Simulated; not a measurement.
# S on Pd (Palladium) (100), part 3 of 4

This session takes Pd (Palladium) and sets out to cut and relax a (100) slab, then find where and how strongly S adsorbs.

DFT LDA, scalar-relativistic, plane waves, PAW. Earlier steps stand in the parts before.

**5. S put at a bridge (Pd-Pd) site**

Input file input.yaml:

```yaml
crystal:
  lattice:
    - [3.8389498098, 0.0, 0.0]
    - [0.0, 3.8389498098, 0.0]
    - [0.0, 0.0, 24.7584247147]
  atoms:
    - { symbol: Pd, position: [0.0, 0.5, 0.3433174807] }
    - { symbol: Pd, position: [0.5, 0.0, 0.3433174807] }
    - { symbol: Pd, position: [0.5, 0.5, 0.4208456324] }
    - { symbol: Pd, position: [0.0, 0.0, 0.4208456324] }
    - { symbol: Pd, position: [0.0, 0.5, 0.4977066205] }
    - { symbol: Pd, position: [0.5, 0.0, 0.4977066205] }
    - { symbol: Pd, position: [0.5, 0.5, 0.5737299337] }
    - { symbol: Pd, position: [0.0, 0.0, 0.5737299337] }
    - { symbol: S, position: [0.25, 0.75, 0.656126129] }
basis:
  ecutwfc: 420
kpoints:
  mp_grid: { grid: [8, 8, 1] }
hamiltonian:
  xc: lda
scf:
  occupations: { method: gaussian, width: 0.1 }
output:
  forces: true
  eigenvalues: true
  write_density: true
  write_potential: true
  elf: true
  volumetric_format: npy
relax:
  adjacent_minimum: "off"
  f_tol: 0.03
  max_steps: 70
  constraints: [{ sites: [0, 1, 2, 3] }]
efield:
  axis: 3
  dipole_correction: true
```

Launch:

```bash
$ dft run input.yaml --threads 2 --pin off --max-ram 5120MiB --backend cpu --events-out ev --progress --plain --runs-dir out
```

The log of the run:

```text
Warning: RAYON_NUM_THREADS=2 ignored (pool sized by the plan → 2); use --threads N
Engine: dft, x86_64-unknown-linux-gnu
Pseudopotentials: kind: paw
Pseudopotential: Pd, paw, valence charge 18, recommended cutoff 420 eV (normal), Pd.paw
Pseudopotential: S, paw, valence charge 6, recommended cutoff 420 eV (normal), S.paw
Functional definition: SPW92
  exchange = slater_x
  correlation = pw_c
Crystal: 9 atoms, lattice volume = 364.878 Å³
Basis set: ecut = 420 eV, 7155 PW (Γ)
Bands: 90, of which v1, the nominal top of the filled ones, is band 75 counted from 1 (74 counted from 0)
Symmetry: 4 space group operations
Space group: Cmm2 (ITA 35), of the structure as read, at distance tolerance 7.1e-5 Å
k-points: 21 of 64
Non-local potential: Pd, projectors of the file, l = 0: 2, l = 1: 2, l = 2: 2, l = 3: 1
Non-local potential: S, projectors of the file, l = 0: 2, l = 1: 2, l = 2: 2
PAW form: soft (Blöchl's): semilocal exchange-correlation on the pseudo side does not see the compensation charge
PAW frozen core: Pd, regenerated for the run's functional, and the local potential with it (the file was generated under x = pbe(κ = 0.804, μ = 0.2195149727645171), c = pbe(β = 0.06672455060314922))
PAW frozen core: S, regenerated for the run's functional, and the local potential with it (the file was generated under x = pbe(κ = 0.804, μ = 0.2195149727645171), c = pbe(β = 0.06672455060314922))
PAW one-centre angular grid: Pd, 590 points (default); XC on 64 Gauss nodes
PAW one-centre angular grid: S, 110 points (default); XC on 64 Gauss nodes
Initial density: superposition of atomic densities (neutral atoms: chi_scale 0, normalization atom), corrected by the library's trained network
Initial wavefunctions: pseudopotential atomic-orbital guess
Functional: x = slater, c = lda
SCF iter   1: F=—  HF=-55622.838747 eV  |F-HF|=—  |Δ(HF+E_count)|=         —  Δρ=9.82e-3  dr2=9.75e-1  ethr=1.77e-3  p=-0.083 e·Å  D=-4.14e-2 V/Å  ΔV_dip=1.02 eV  dr2_dipole=3.17e-1  V_vac-E_F(+/−)=6.05/5.03 eV  ⟨swp⟩=8.0  Hψ=8826  notcnv=0  defer=50
efield: sawtooth ramp at fractional position 0.9497 (placed from the atoms, in the widest stretch of the axis that holds none; the zero of the levels goes with the place), width 0.1000; the density the first Hamiltonian is built on has a dipole p = -0.083 e·Å; the dipole correction subtracts the counter field D = -4.14e-2 V/Å, which shifts the + side's vacuum level by +1.02 eV against the − side's; the planar-averaged density in the ramp window peaks in size at 2.2e-5 e/Å³
preconditioner: auto → LDOS  [metal: Δε(μ)=0.007 eV  Ē_g=7.061 eV  σ=0.100 eV  W_gap=0.04  n_scr=82 (ndim 8)  ℏωp=18.0 eV  f_vac=0.582  D(μ)=19.30/eV (n_scr^D=176)  β→1.0]
SCF iter   2: F=—  HF=-55622.809112 eV  |F-HF|=—  |Δ(HF+E_count)|=   2.96e-2  Δρ=9.56e-3  dr2=3.69e-1  ethr=6.50e-4  p=-0.041 e·Å  D=-2.04e-2 V/Å  ΔV_dip=0.50 eV  dr2_dipole=2.03e-2  V_vac-E_F(+/−)=6.05/5.55 eV  ⟨swp⟩=2.0  Hψ=3181  notcnv=0  defer=154
SCF iter   3: F=—  HF=-55622.747439 eV  |F-HF|=—  |Δ(HF+E_count)|=   6.17e-2  Δρ=2.87e-3  dr2=8.95e-2  ethr=2.46e-4  p=-0.052 e·Å  D=-2.56e-2 V/Å  ΔV_dip=0.63 eV  dr2_dipole=1.89e-2  V_vac-E_F(+/−)=6.07/5.43 eV  ⟨swp⟩=2.0  Hψ=2759  notcnv=0  defer=154
SCF iter   4: F=—  HF=-55622.743272 eV  |F-HF|=—  |Δ(HF+E_count)|=   4.17e-3  Δρ=1.52e-3  dr2=3.57e-2  ethr=5.97e-5  p=-0.049 e·Å  D=-2.45e-2 V/Å  ΔV_dip=0.61 eV  dr2_dipole=3.25e-3  V_vac-E_F(+/−)=6.08/5.48 eV  ⟨swp⟩=2.0  Hψ=2611  notcnv=0  defer=154
SCF iter   5: F=—  HF=-55622.741346 eV  |F-HF|=—  |Δ(HF+E_count)|=   1.93e-3  Δρ=1.09e-3  dr2=1.14e-2  ethr=2.38e-5  p=-0.046 e·Å  D=-2.28e-2 V/Å  ΔV_dip=0.56 eV  dr2_dipole=4.26e-5  V_vac-E_F(+/−)=6.09/5.53 eV  ⟨swp⟩=1.0  Hψ=1887  notcnv=0  defer=154
SCF iter   6: F=—  HF=-55622.740810 eV  |F-HF|=—  |Δ(HF+E_count)|=   5.36e-4  Δρ=5.50e-4  dr2=2.28e-3  ethr=7.62e-6  p=-0.046 e·Å  D=-2.29e-2 V/Å  ΔV_dip=0.57 eV  dr2_dipole=5.14e-6  V_vac-E_F(+/−)=6.11/5.54 eV  ⟨swp⟩=2.3  Hψ=2612  notcnv=0  defer=152
SCF iter   7: F=—  HF=-55622.740708 eV  |F-HF|=—  |Δ(HF+E_count)|=   1.02e-4  Δρ=2.31e-4  dr2=3.19e-4  ethr=1.52e-6  p=-0.046 e·Å  D=-2.30e-2 V/Å  ΔV_dip=0.57 eV  dr2_dipole=1.79e-5  V_vac-E_F(+/−)=6.11/5.54 eV  ⟨swp⟩=2.1  Hψ=2653  notcnv=0  defer=152
SCF iter   8: F=—  HF=-55622.740680 eV  |F-HF|=—  |Δ(HF+E_count)|=   2.74e-5  Δρ=1.01e-4  dr2=1.04e-4  ethr=2.13e-7  p=-0.046 e·Å  D=-2.30e-2 V/Å  ΔV_dip=0.57 eV  dr2_dipole=5.80e-6  V_vac-E_F(+/−)=6.11/5.54 eV  ⟨swp⟩=3.0  Hψ=3564  notcnv=0  defer=152
SCF iter   9: F=-55622.740669 eV  HF=-55622.740677 eV  |F-HF|=8.75e-6  |Δ(HF+E_count)|=   2.82e-6  Δρ=3.88e-5  dr2=1.40e-5  ethr=1.50e-8  p=-0.046 e·Å  D=-2.30e-2 V/Å  ΔV_dip=0.57 eV  dr2_dipole=3.55e-8  V_vac-E_F(+/−)=6.11/5.54 eV  ⟨swp⟩=24.3  Hψ=20717  notcnv=0
SCF 1 converged in 9 iterations: F = -55622.740669 eV  dr2 = 1.40e-5
relax step   1: F+E_penalty+E_count = -55622.74066870 eV  Δ(F+E_penalty+E_count) = +0.000e0 eV  max|allowed force component| = 3.073e0 eV/Å  Δτ_max = 0.0000 Å  (9 SCF iters, dr2 threshold 2.25e-5 eV, accepted)
[... 12 lines left out ...]
relax step   2: F+E_penalty+E_count = -55623.41818775 eV  Δ(F+E_penalty+E_count) = -6.775e-1 eV  max|allowed force component| = 1.330e0 eV/Å  Δτ_max = 0.1968 Å  (7 SCF iters, dr2 threshold 1.00e-4 eV, accepted)
[... 11 lines left out ...]
relax step   3: F+E_penalty+E_count = -55623.47546992 eV  Δ(F+E_penalty+E_count) = -5.728e-2 eV  max|allowed force component| = 7.723e-1 eV/Å  Δτ_max = 0.1555 Å  (7 SCF iters, dr2 threshold 1.00e-4 eV, accepted)
[... 10 lines left out ...]
relax step   4: F+E_penalty+E_count = -55623.49374156 eV  Δ(F+E_penalty+E_count) = -1.827e-2 eV  max|allowed force component| = 6.580e-2 eV/Å  Δτ_max = 0.0621 Å  (6 SCF iters, dr2 threshold 1.00e-4 eV, accepted)
[... 9 lines left out ...]
relax step   5: F+E_penalty+E_count = -55623.49410347 eV  Δ(F+E_penalty+E_count) = -3.619e-4 eV  max|allowed force component| = 2.315e-3 eV/Å  Δτ_max = 0.0072 Å  (6 SCF iters, accepted)
WARN: The output density's exchange-correlation potential varies sharply where the density is thin. Do not read a vacuum level from v_tot or v_xc, or from such a field of the output density. On a cell that repeats whose density bears no net charge and no dipole along the vacuum's axis use v_es (v_loc + v_h of the components); under efield.dipole_correction with no amplitude use v_es + v_field, which holds any external_charges[].barrier, or the levels of the report's work_function block, which leave it out; under a non-zero efield.amplitude the vacuum is tilted and has no level; on a cell that repeats and bears such a dipole with no correction it is tilted too, and efield.dipole_correction with no amplitude gives each side of its ramp a level where efield: is served; in a cell that repeats whose density bears a net charge (total_charge, or a fill off its count) it is curved and has none; of a slab under crystal.periodic whose density bears no net charge use v_es, which has a level on each side, short of where the two are joined; of another it falls or rises all the way out and has none; of a slab beside external_charges read slab_vacuum_level instead, which it has where they leave it neutral. The grid or the basis barely resolves most such structure, and the values can differ between equally converged runs; as a rule a tighter scf.convergence.dr2_threshold does not remove it. Where the density itself ripples (under the LDA too) a higher basis.ecutwfc lessens it. The files hold the spikes' plane waves up to the density's cutoff. Files: v_tot_of_output_density and the like, and their columns of v_z.tsv (output.write_potential); v_xc_of_output_density and the like, and their columns of v_comp_z.tsv (output.write_potential_components). Measured: with its Gaussian average of σ = 0.25 Å subtracted twice, the exchange-correlation potential is over 0.1 eV at 7 of the grid points where the equally averaged density (valence and model cores) is under 1e-3 e/Å³, and 0.143 eV at the most among them, at an averaged density of 2.0e-5 e/Å³. The input density's (outcome.potential() and, of a run that writes arrays, v_tot and v_xc) is over 0.1 eV, so measured, at 425 points of its own thin density, 0.151 eV at the most. See output.write_potential in the manual, Limitations
SCF converged after 6 iterations
Free energy (F): -55623.494103 eV
Harris-Foulkes:  -55623.494103 eV  (|F-HF|=2.12e-7)
Internal energy: -55623.403331 eV  (E = F + TS)
E sigma→0 (E₀):  -55623.448717 eV
Entropy (-TS):   -0.090772 eV (-10.086 meV/atom)
Fermi energy:    3.197932 eV
Dipole field:    D = -0.002520 V/Å  (p = -0.005081 e·Å, saw-weighted, corrected)
Work function:   Φ+ = 5.5833 eV   Φ− = 5.5209 eV
Levels:          The Fermi level and band energies are counted from a zero that moves with the ramp; work functions are not
--- Per-component energies (eV) ---
  E_band       = -3510.825467
  E_kinetic    = 4217.120908
  E_local      = -274128.709839  (includes V_loc(G=0)·N_el)
  E_nonlocal   = 1814.381844
  E_hartree    = 134512.050369
  E_xc         = -1435.045424
  E_vxc        = -1774.945343  (∫ρ·V_xc dr)
  E_paw        = -29552.318753  (= ΣΔE_a)
  E_vpaw       = -2662.525395  (= ΣTr[D̂ρ^β])
  E_aug_tail   = 0.001634  (compensation charges beyond the density's cutoff)
  E_efield     = 0.000006  (sawtooth field / dipole correction)
  E_vefield    = -0.301783  (∫n·V_field dr)
  E_ewald      = 108943.516855
  E_core_change = 5.599068  (= ΣΔE_core)
  E_smearing   = -0.090772  (= −TS)
  E_closure    = 0.000000  (closes the sum)
  Σ components = -55623.494103   (vs F -55623.494103, Δ=0.00e0)
--- Forces (eV/Å), atoms counted from 1 ---
  atom   1  Pd     0.02484750     0.02484750     0.18883766
  atom   2  Pd    -0.02484750    -0.02484750     0.18883766
  atom   3  Pd     0.00000506    -0.00000506    -0.18711771
  atom   4  Pd    -0.00000506     0.00000506    -0.18711771
  atom   5  Pd    -0.00060158    -0.00060158    -0.00107758
  atom   6  Pd     0.00060158     0.00060158    -0.00107758
  atom   7  Pd    -0.00046305     0.00046305     0.00013118
  atom   8  Pd     0.00046305    -0.00046305     0.00013118
  atom   9  S     -0.00000000     0.00000000    -0.00231486
  max |Σ_I F_I| component: 7.68e-4 eV/Å
--- Band table (eV; the first three rows and the last of 21) ---
  k-point 0: bands = ["-81.2920", "-81.2446", "-80.8612", "-80.8144", "-80.8001", "-80.7860", "-80.3689", "-80.3251", "-47.4947", "-47.3447", "-47.0238", "-46.9767", "-46.7992", "-46.7967", "-46.7962", "-46.7807", "-46.7498", "-46.6610", "-46.6473", "-46.6065", "-46.5745", "-46.5372", "-46.5238", "-46.5128", "-46.4478", "-46.4413", "-46.3186", "-46.3109", "-46.0967", "-46.0892", "-46.0083", "-45.9805", "-10.0625", "-3.7474", "-2.6985", "-2.4398", "-2.3803", "-2.3288", "-2.1959", "-1.9286", "-1.8838", "-1.8451", "-1.7082", "-1.5850", "-1.3411", "-1.0858", "-0.9655", "-0.8637", "-0.7498", "-0.0818", "0.2884", "0.4091", "0.5877", "0.7100", "0.9552", "1.0602", "1.3032", "1.5765", "1.7092", "1.8797", "1.9761", "2.0861", "2.2488", "2.2865", "2.3346", "2.6078", "2.6850", "2.7611", "2.7995", "3.0526", "3.1021", "3.1914", "3.2979", "3.3232", "3.3538", "3.5610", "3.5720", "3.9015", "4.1830", "5.1560", "6.4892", "7.2516", "8.0730", "8.6718", "8.7911", "9.4159", "9.4199", "10.2948", "11.1839", "11.8373"]
[... 3 lines left out ...]
--- Relaxed structure (5 steps of the walk, 5 accepted, 0 SCFs on fresh bases) ---
  F+E_penalty+E_count = -55623.49410347 eV   max|allowed force component| = 2.315e-3 eV/Å
  atoms:
    - { symbol: Pd, position: [0.0, 0.5, 0.34331748070000007] }
    - { symbol: Pd, position: [0.5, 0.0, 0.34331748070000007] }
    - { symbol: Pd, position: [0.5, 0.5, 0.42084563240000006] }
    - { symbol: Pd, position: [0.0, 0.0, 0.42084563240000006] }
    - { symbol: Pd, position: [-0.0014712976763135478, 0.4985287023236865, 0.4984709622312808] }
    - { symbol: Pd, position: [0.5014712976763136, 0.0014712976763135478, 0.4984709622312808] }
    - { symbol: Pd, position: [0.5087063526053931, 0.49129364739460696, 0.5778097183990886] }
    - { symbol: Pd, position: [-0.008706352605393028, 0.008706352605393028, 0.5778097183990886] }
    - { symbol: S, position: [0.25, 0.7500000000000001, 0.6441118073361755] }
```

It took 2.2 min on 2 threads of Intel Xeon Platinum 8488C (Sapphire Rapids), shared host; peak memory 0.95 GiB.

The steps of the relaxation:

```csv
step,E - E(step 1) (eV/cell),largest force component (eV/Å)
1,0.0000,3.0725
2,-0.6775,1.3301
3,-0.7348,0.7723
4,-0.7531,0.0658
5,-0.7534,0.0023
```

Step 1 is the start.

This gives work function 5.58 eV (top face), 5.52 eV (bottom face); dipole along +c -0.005 e·Å per cell.

The maps below are laid out on this run's own conventional cell (a, b, c = 5.429, 5.429, 24.758 Å).

Density in a lattice plane of the grid's cell (edges 5.43 and 24.76 Å, at 0.000 of the third edge), which holds Pd and S.

Ten even steps from '0' (0.00 e/Å³) to '9' (7.84 e/Å³):
```
000000
000000
000000
000000
000000
000000
011000
800800
500500
000000
400400
900900
000000
000000
000000
000000
000000
000000
000000
000000
```
Columns run along the first of these edges and rows up along the second, over one cell in 6 and 20 even steps from the bottom left corner. Atoms in the plane (fractional): Pd at (0.50, 0.42), Pd at (0.00, 0.42), Pd at (0.51, 0.58), Pd at (0.99, 0.58), S at (0.25, 0.64).

ELF in the same plane.

Ten even steps from '0' (0.00) to '9' (0.72):
```
000000
000000
000000
000000
000000
299200
677611
744733
722722
222222
722722
733733
222222
122122
000000
000000
000000
000000
000000
000000
```
Columns run along the first of these edges and rows up along the second, over one cell in 6 and 20 even steps from the bottom left corner. Atoms in the plane (fractional): Pd at (0.50, 0.42), Pd at (0.00, 0.42), Pd at (0.51, 0.58), Pd at (0.99, 0.58), S at (0.25, 0.64).

Both are smooth fields of the valence electrons: close to the nuclei they are not physical.

The highest ELF values outside the cores: 0.92 beside S, off the lines to its neighbours, 0.9 Å from S; 0.82 on the S–Pd line, 0.7 Å from S.

(Part 3 of 4 ends here.)
